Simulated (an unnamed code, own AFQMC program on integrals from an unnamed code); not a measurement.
**AlSiGe+ (triplet): quantum Monte Carlo beside coupled cluster, cc-pVDZ**

How near does AFQMC come to the top of the ladder for AlSiGe+ (triplet)?

Program: unnamed code, Gaussian basis, and an in-house AFQMC program on its integrals; all values are calculated. Level of theory: cc-pVDZ, frozen cores. These are calculated values, not measurements.

To be run: PBE (unrestricted); r2SCAN (unrestricted); PBE0 (unrestricted); B3LYP (unrestricted); wB97M-V (unrestricted); B2PLYP (unrestricted); CCSD(T) on UHF; CCSDT(Q) on UHF; MP2 on UHF; Phaseless AFQMC, CISD trial on UHF; Phaseless AFQMC, single-determinant trial on UHF; Free-projection AFQMC, CISD trial on UHF.

3 further runs of the same task are left out: 3 that didn't finish.

## Step 1: The system

The geometry is a PBE0/def2-TZVP stationary point (not a proven minimum) of the parent state, kept for this charge and spin. No spin-orbit coupling is included. The filled d shell of Ge may be among the frozen orbitals whatever the setting's name suggests; the logs give the count.

3 atoms, charge 1, spin multiplicity 3.

Atoms are counted from 1 here; the program's logs count them from 0.

Bond lengths: Ge1–Al2 2.409 Å, Al2–Si3 2.349 Å. Angles: Ge1–Al2–Si3 180.0°.

Geometry (Å):

```tsv
atom	x (Å)	y (Å)	z (Å)
Ge1	0.0000	0.0000	2.3893
Al2	0.0000	0.0000	-0.0201
Si3	0.0000	0.0000	-2.3692
```

## Step 2: PBE (unrestricted)

in.yaml

```yaml
crystal:
  periodic: [false, false, false]
  atoms:
    - {symbol: Ge, position_ang: [0.000000, 0.000000, 2.389300]}
    - {symbol: Al, position_ang: [0.000000, 0.000000, -0.020100]}
    - {symbol: Si, position_ang: [0.000000, 0.000000, -2.369200]}
basis:
  gaussian: {orbitals: cc-pVDZ}
total_charge: 1
magnetization: {spin_polarized: true, initial_magnetization: 2}
hamiltonian: {xc: {name: PBE}}
output: {orbitals: {seedname: orbitals}}
```

Command:

```console
> dft run in.yaml --threads 1 --pin off --events-out ev --progress --plain --max-ram 1843MiB
```

Standard output:

```text
Functional definition: PBE
  name "PBE"
  cite "Perdew, Burke & Ernzerhof, Phys. Rev. Lett. 77, 3865 (1996) doi:10.1103/PhysRevLett.77.3865"
  parent pbe
  parameter kappa = 0.804
  parameter beta = 0.06672455060314922
  exchange = pbe_x(kappa = kappa, mu = beta*pi^2/3)
  correlation = pbe_c(beta = beta)
696 factors; integrals over basis functions are off by at most 7.0e-4 eV
mean field evaluation 1: about -70963.4595 eV, gradient 1.1e1 eV
mean field evaluation 2: about -70933.2421 eV, gradient 4.1e1 eV
mean field evaluation 4: about -70963.1717 eV, gradient 1.1e1 eV
mean field evaluation 8: about -70965.1086 eV, gradient 5.9e-2 eV
mean field evaluation 16: about -70965.1034 eV, gradient 1.5e-4 eV
mean field evaluation 32: about -70964.8226 eV, gradient 6.0e-3 eV
mean field evaluation 64: about -70964.4761 eV, gradient 5.3e-1 eV
mean field evaluation 96: about -70964.9639 eV, gradient 1.9e0 eV
mean field evaluation 128: about -70965.0203 eV, gradient 6.7e-1 eV
mean field evaluation 160: about -70964.8213 eV, gradient 2.2e-1 eV
mean field -70965.10339942 eV, -2607.9194480539 hartree, gradient 3.8e-6 eV, S^2 2.005251; 13 other end points of the search recorded, 0 dependent functions left out
reference -70965.10343346 eV, -2607.9194493048 hartree; 30, 28 occupied and 33, 35 virtual orbitals, 696 factors
Total energy: -70965.10343346 eV, -2607.9194493048 hartree
```

It took 21 s on 1 thread of Arm Neoverse V2, shared host; peak memory 0.32 GiB.

From the report: ⟨S²⟩ of the determinant 2.005 (pure triplet: 2.00).

## Step 3: r2SCAN (unrestricted)

Edit in.yaml of step 2 so:

```diff
@@ -10,3 +10,2 @@
 magnetization: {spin_polarized: true, initial_magnetization: 2}
-hamiltonian: {xc: {name: PBE}}
-output: {orbitals: {seedname: orbitals}}
+hamiltonian: {xc: {name: r2SCAN}}
```

Launched as before.

Standard output (excerpt; [...] marks lines left out):

```text
Functional definition: r2SCAN
  name "r2SCAN"
  cite "Furness, Kaplan, Ning, Perdew & Sun, J. Phys. Chem. Lett. 11, 8208 (2020) doi:10.1021/acs.jpclett.0c02405"
  cite "Furness, Kaplan, Ning, Perdew & Sun, J. Phys. Chem. Lett. 11, 9248 (2020) doi:10.1021/acs.jpclett.0c03077"
  parent r2scan
[...]
696 factors; integrals over basis functions are off by at most 7.0e-4 eV
[...]
mean field -70979.00952006 eV, -2608.4304885615 hartree, gradient 9.8e-6 eV, S^2 2.314713; 18 other end points of the search recorded, 0 dependent functions left out
reference -70979.00953283 eV, -2608.4304890308 hartree; 30, 28 occupied and 33, 35 virtual orbitals, 696 factors
Total energy: -70979.00953283 eV, -2608.4304890308 hartree
```

Run time: 81 s. Hardware: 1 thread of Arm Neoverse V2, shared host; peak memory 0.32 GiB.

From the report: ⟨S²⟩ of the determinant 2.315 (pure triplet: 2.00).

## Step 4: PBE0 (unrestricted)

Edit in.yaml of step 3 so:

```diff
@@ -10,2 +10,3 @@
 magnetization: {spin_polarized: true, initial_magnetization: 2}
-hamiltonian: {xc: {name: r2SCAN}}
+hamiltonian: {xc: {name: PBE0}}
+output: {orbitals: {seedname: orbitals}}
```

Same command.

Standard output (excerpt; [...] marks lines left out):

```text
Functional definition: PBE0
  name "PBE0"
  cite "Adamo & Barone, J. Chem. Phys. 110, 6158 (1999) doi:10.1063/1.478522"
  cite "Perdew, Burke & Ernzerhof, Phys. Rev. Lett. 77, 3865 (1996) doi:10.1103/PhysRevLett.77.3865"
  parent pbe
[...]
696 factors; integrals over basis functions are off by at most 7.0e-4 eV
[...]
mean field -70967.47330019 eV, -2608.0065403011 hartree, gradient 6.7e-6 eV, S^2 2.145863; 7 other end points of the search recorded, 0 dependent functions left out
reference -70967.47332598 eV, -2608.0065412487 hartree; 30, 28 occupied and 33, 35 virtual orbitals, 696 factors
Total energy: -70967.47332598 eV, -2608.0065412487 hartree
```

It took 14 s on 1 thread of Arm Neoverse V2, shared host; peak memory 0.32 GiB.

From the report: ⟨S²⟩ of the determinant 2.146 (pure triplet: 2.00).

## Step 5: B3LYP (unrestricted)

Edit in.yaml of step 4 so:

```diff
@@ -10,3 +10,2 @@
 magnetization: {spin_polarized: true, initial_magnetization: 2}
-hamiltonian: {xc: {name: PBE0}}
-output: {orbitals: {seedname: orbitals}}
+hamiltonian: {xc: {name: B3LYP}}
```

The command is unchanged.

Standard output (excerpt; [...] marks lines left out):

```text
Functional definition: B3LYP
  name "B3LYP"
  cite "Stephens, Devlin, Chabalowski & Frisch, J. Phys. Chem. 98, 11623 (1994) doi:10.1021/j100096a001"
  cite "Becke, Phys. Rev. A 38, 3098 (1988) doi:10.1103/PhysRevA.38.3098"
  cite "Lee, Yang & Parr, Phys. Rev. B 37, 785 (1988) doi:10.1103/PhysRevB.37.785"
  cite "Vosko, Wilk & Nusair, Can. J. Phys. 58, 1200 (1980) doi:10.1139/p80-159"
[...]
696 factors; integrals over basis functions are off by at most 7.0e-4 eV
[...]
mean field -70983.35416758 eV, -2608.5901514130 hartree, gradient 2.1e-6 eV, S^2 2.003550; 15 other end points of the search recorded, 0 dependent functions left out
reference -70983.35437708 eV, -2608.5901591120 hartree; 30, 28 occupied and 33, 35 virtual orbitals, 696 factors
Total energy: -70983.35437708 eV, -2608.5901591120 hartree
```

Wall time 25 s (1 thread of Arm Neoverse V2, shared host); peak memory 0.32 GiB.

From the report: ⟨S²⟩ of the determinant 2.004 (pure triplet: 2.00).

## Step 6: wB97M-V (unrestricted)

Edit in.yaml of step 5 so:

```diff
@@ -10,2 +10,3 @@
 magnetization: {spin_polarized: true, initial_magnetization: 2}
-hamiltonian: {xc: {name: B3LYP}}
+hamiltonian: {xc: {name: wB97M-V}}
+output: {orbitals: {seedname: orbitals}}
```

Same command.

Standard output (excerpt; [...] marks lines left out):

```text
Functional definition: wB97M-V
  name "wB97M-V"
  cite "Mardirossian & Head-Gordon, J. Chem. Phys. 144, 214110 (2016) doi:10.1063/1.4952647"
  cite "Becke, J. Chem. Phys. 107, 8554 (1997) doi:10.1063/1.475007"
  cite "Vydrov & Van Voorhis, J. Chem. Phys. 133, 244103 (2010) doi:10.1063/1.3521275"
  # Of w^i u^j: cxij and so on, Table III.
[...]
  gx(w, u) = 1 - cx + cx01*u + cx10*w
  gss(w, u) = css00 + css04*u^4 + css10*w + css20*w^2 + css43*w^4*u^3
  gos(w, u) = cos00 + cos10*w + (cos20 + cos21*u)*w^2 + (cos60 + cos61*u)*w^6
[...]
      + integral(e_c_pw_mod_opposite_spin*gos(b97_w_opposite, b97_u_opposite)) + vv10(b, c)
696 factors; integrals over basis functions are off by at most 7.0e-4 eV
208 factors; integrals over basis functions are off by at most 1.3e-5 eV
[...]
mean field -70977.04307375 eV, -2608.3582229926 hartree, gradient 2.6e-5 eV, S^2 2.002689; 3 other end points of the search recorded, 0 dependent functions left out
reference -70977.04310933 eV, -2608.3582243002 hartree; 30, 28 occupied and 33, 35 virtual orbitals, 696 factors
Total energy: -70977.04310933 eV, -2608.3582243002 hartree
```

Run time: 26 s. Hardware: 1 thread of Arm Neoverse V2, shared host; peak memory 0.32 GiB.

From the report: ⟨S²⟩ of the determinant 2.003 (pure triplet: 2.00).

## Step 7: B2PLYP (unrestricted)

Edit in.yaml of step 6 so:

```diff
@@ -10,3 +10,3 @@
 magnetization: {spin_polarized: true, initial_magnetization: 2}
-hamiltonian: {xc: {name: wB97M-V}}
-output: {orbitals: {seedname: orbitals}}
+hamiltonian: {xc: {name: B2PLYP}}
+correlation: {electrons: outside_noble_gas}
```

Same command.

Standard output (excerpt; [...] marks lines left out):

```text
Functional definition: B2PLYP
  name "B2PLYP"
  cite "Grimme, J. Chem. Phys. 124, 034108 (2006) doi:10.1063/1.2148954"
  cite "Becke, Phys. Rev. A 38, 3098 (1988) doi:10.1103/PhysRevA.38.3098"
  cite "Lee, Yang & Parr, Phys. Rev. B 37, 785 (1988) doi:10.1103/PhysRevB.37.785"
[...]
696 factors; integrals over basis functions are off by at most 7.0e-4 eV
[...]
mean field -70961.60321306 eV, -2607.7908185777 hartree, gradient 6.6e-8 eV, S^2 2.255290; 9 other end points of the search recorded, 0 dependent functions left out
24 core orbitals not correlated: weight in the atoms' cores, before any rotation towards them, 1.000 or more for the frozen orbitals, at most 0.000 for the correlated occupied ones
reference -70961.60334760 eV, -2607.7908235221 hartree; 6, 4 occupied and 33, 35 virtual orbitals, 696 factors
second order -5.20676075 eV of doubles, -0.00000000 eV of singles
Total energy: -70963.00917301 eV, -2607.8424866528 hartree
```

Run time: 24 s. Hardware: 1 thread of Arm Neoverse V2, shared host; peak memory 0.32 GiB.

From the report: ⟨S²⟩ of the determinant 2.255 (pure triplet: 2.00).

## Step 8: CCSD(T) on UHF

Edit in.yaml of step 7 so:

```diff
@@ -10,3 +10,2 @@
 magnetization: {spin_polarized: true, initial_magnetization: 2}
-hamiltonian: {xc: {name: B2PLYP}}
-correlation: {electrons: outside_noble_gas}
+correlation: {method: ccsd_t, electrons: outside_noble_gas, hamiltonian_folder: ham}
```

Same command.

Standard output (excerpt; [...] marks lines left out):

```text
Functional definition: HF
  name "HF"
  cite "Fock, Z. Phys. 61, 126 (1930) doi:10.1007/BF01340294"
  parent pbe
[...]
696 factors; integrals over basis functions are off by at most 7.0e-4 eV
[...]
mean field -70908.87264874 eV, -2605.8530060809 hartree, gradient 4.3e-6 eV, S^2 2.924799; 39 other end points of the search recorded, 0 dependent functions left out
determinant -70908.87264874 eV, -2605.8530060809 hartree, with singles and doubles -70913.68913314 eV, -2606.0300086182 hartree
determinant -70908.78419456 eV, -2605.8497554497 hartree, with singles and doubles -70913.63050769 eV, -2606.0278541725 hartree
determinant -70908.78114563 eV, -2605.8496434038 hartree, with singles and doubles -70913.64435067 eV, -2606.0283628928 hartree
determinant -70908.62926287 eV, -2605.8440618151 hartree, with singles and doubles -70913.48046522 eV, -2606.0223402133 hartree
[...]
determinant -70908.05387465 eV, -2605.8229166883 hartree, with singles and doubles -70913.74044765 eV, -2606.0318943914 hartree
determinant -70908.02168945 eV, -2605.8217339039 hartree, with singles and doubles -70913.37883552 eV, -2606.0186053907 hartree
determinant -70908.00973844 eV, -2605.8212947123 hartree, with singles and doubles -70913.34744253 eV, -2606.0174517198 hartree
24 core orbitals not correlated: weight in the atoms' cores, before any rotation towards them, 1.000 or more for the frozen orbitals, at most 0.000 for the correlated occupied ones
reference -70908.05387465 eV, -2605.8229166883 hartree; 6, 4 occupied and 33, 35 virtual orbitals, 696 factors
second order -4.49098416 eV of doubles, -0.00000000 eV of singles
cycle   1  -5.21872623 eV  change   -7.7e-1 eV  update   1.2e-1
[...]
cycle  13  -5.68657526 eV  change   -8.6e-6 eV  update   7.5e-6
perturbative correction -0.39253382 eV, -0.0144253519 hartree
WARN: these amplitudes may be one of several solutions (largest doubles amplitude 0.20, level shift 0.16 eV)
Total energy: -70914.13298374 eV, -2606.0463198266 hartree
```

Wall time 1.7 min (1 thread of Arm Neoverse V2, shared host); peak memory 0.32 GiB.

From the report: ⟨S²⟩ of the determinant 2.026 (pure triplet: 2.00); correlation -6.0791 eV; T1 0.041; largest double amplitude 0.20. The report flags that the cluster equations may have other roots.

This run also writes the integrals to the folder ham.

(Continued in part 2 of 2.)
